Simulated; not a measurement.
**Ca2GePd3: a relaxation**

The task: find the equilibrium cell of Ca2GePd3.

Method: DFT PBEsol, scalar-relativistic, plane waves, PAW.

2 further runs of the same task are left out: 2 set aside as unsound or not needed.

## Step 1: The starting structure

Symmetry: R-3m, No. 166, trigonal system. The conventional cell has a = 5.611 Å, b = 5.611 Å, c = 12.375 Å, α = 90.00°, β = 90.00°, γ = 120.00°. Ca (site symmetry 3m) is surrounded by 9 Pd at 3.01 to 3.22 Å and 4 Ca at 3.17 to 3.38 Å and 3 Ge at 3.27 Å. Ge (site symmetry -3m) has 6 Pd at 2.62 Å as nearest neighbours. Pd (site symmetry 2/m) is surrounded by 2 Ge at 2.62 Å and 4 Pd at 2.81 Å and 2 Ca at 3.01 Å.

Structure file:

```xyz
6
Lattice="2.8057 1.6199 4.1250 -2.8057 1.6199 4.1250 0.0000 -3.2397 4.1250" Properties=species:S:1:pos:R:3 pbc="T T T"
Ca    0.0000    0.0000   10.7916
Ca    0.0000    0.0000    1.5834
Ge    0.0000    0.0000    6.1875
Pd    0.0000    1.6199    4.1250
Pd   -1.4028   -0.8099    4.1250
Pd    1.4028   -0.8099    4.1250
```

The structure comes from the Materials Project (structure only).

## Step 2: Quick check of gap, pressure and forces

input.yaml

```yaml
crystal:
  lattice:
    - [2.8056907297, 1.6198662981, 4.1249816223]
    - [-2.8056907297, 1.6198662981, 4.1249816223]
    - [0.0, -3.2397325961, 4.1249816223]
  atoms:
    - { symbol: Ca, position: [0.87205044, 0.87205044, 0.87205044] }
    - { symbol: Ca, position: [0.12794956, 0.12794956, 0.12794956] }
    - { symbol: Ge, position: [0.5, 0.5, 0.5] }
    - { symbol: Pd, position: [0.5, 0.5, 0.0] }
    - { symbol: Pd, position: [0.0, 0.5, 0.5] }
    - { symbol: Pd, position: [0.5, 0.0, 0.5] }
basis:
  ecutwfc: 420
kpoints:
  mp_grid: { grid: [6, 6, 6] }
hamiltonian:
  xc: pbesol
scf:
  occupations: { method: gaussian, width: 0.1 }
output:
  forces: true
  stress: true
  eigenvalues: true
```

Command:

```bash
$ dft run input.yaml --threads 1 --pin off --max-ram 2560MiB --backend cpu --events-out ev --progress --plain --runs-dir out
```

The log of the run, cut to the lines that bear on the results:

```text
[...]
SCF converged after 8 iterations
Free energy (F): -28565.737242 eV
[...]
E sigma→0 (E₀):  -28565.735135 eV
Entropy (-TS):   -0.004215 eV (-0.703 meV/atom)
Fermi energy:    13.877184 eV
[...]
--- Forces (eV/Å), atoms counted from 1 ---
  atom   1  Ca    -0.00000000     0.00000000     0.00845348
  atom   2  Ca    -0.00000000    -0.00000000    -0.00845348
  atom   3  Ge     0.00000000    -0.00000000    -0.00000000
  atom   4  Pd     0.00000000    -0.00000000     0.00000000
  atom   5  Pd     0.00000000    -0.00000000     0.00000000
  atom   6  Pd     0.00000000     0.00000000     0.00000000
[...]
--- Stress (GPa, compression-positive) ---
       -2.773819      -0.000000      -0.000000
       -0.000000      -2.773819       0.000000
       -0.000000       0.000000      -2.549801
  P = ⅓ Tr σ = -2.6991 GPa (-26.991 kbar)
--- Band table (eV; the first three rows and the last of 32) ---
[...]
```

Wall time 18 s (1 thread of Arm Neoverse N1, shared host); peak memory 0.45 GiB.

Read-out: pressure -2.7 GPa, largest force 0.01 eV/Å, gap on this mesh none (metal). The gap decides the next run's mesh: 9×9×9 points.

[end of part 1 of 2]
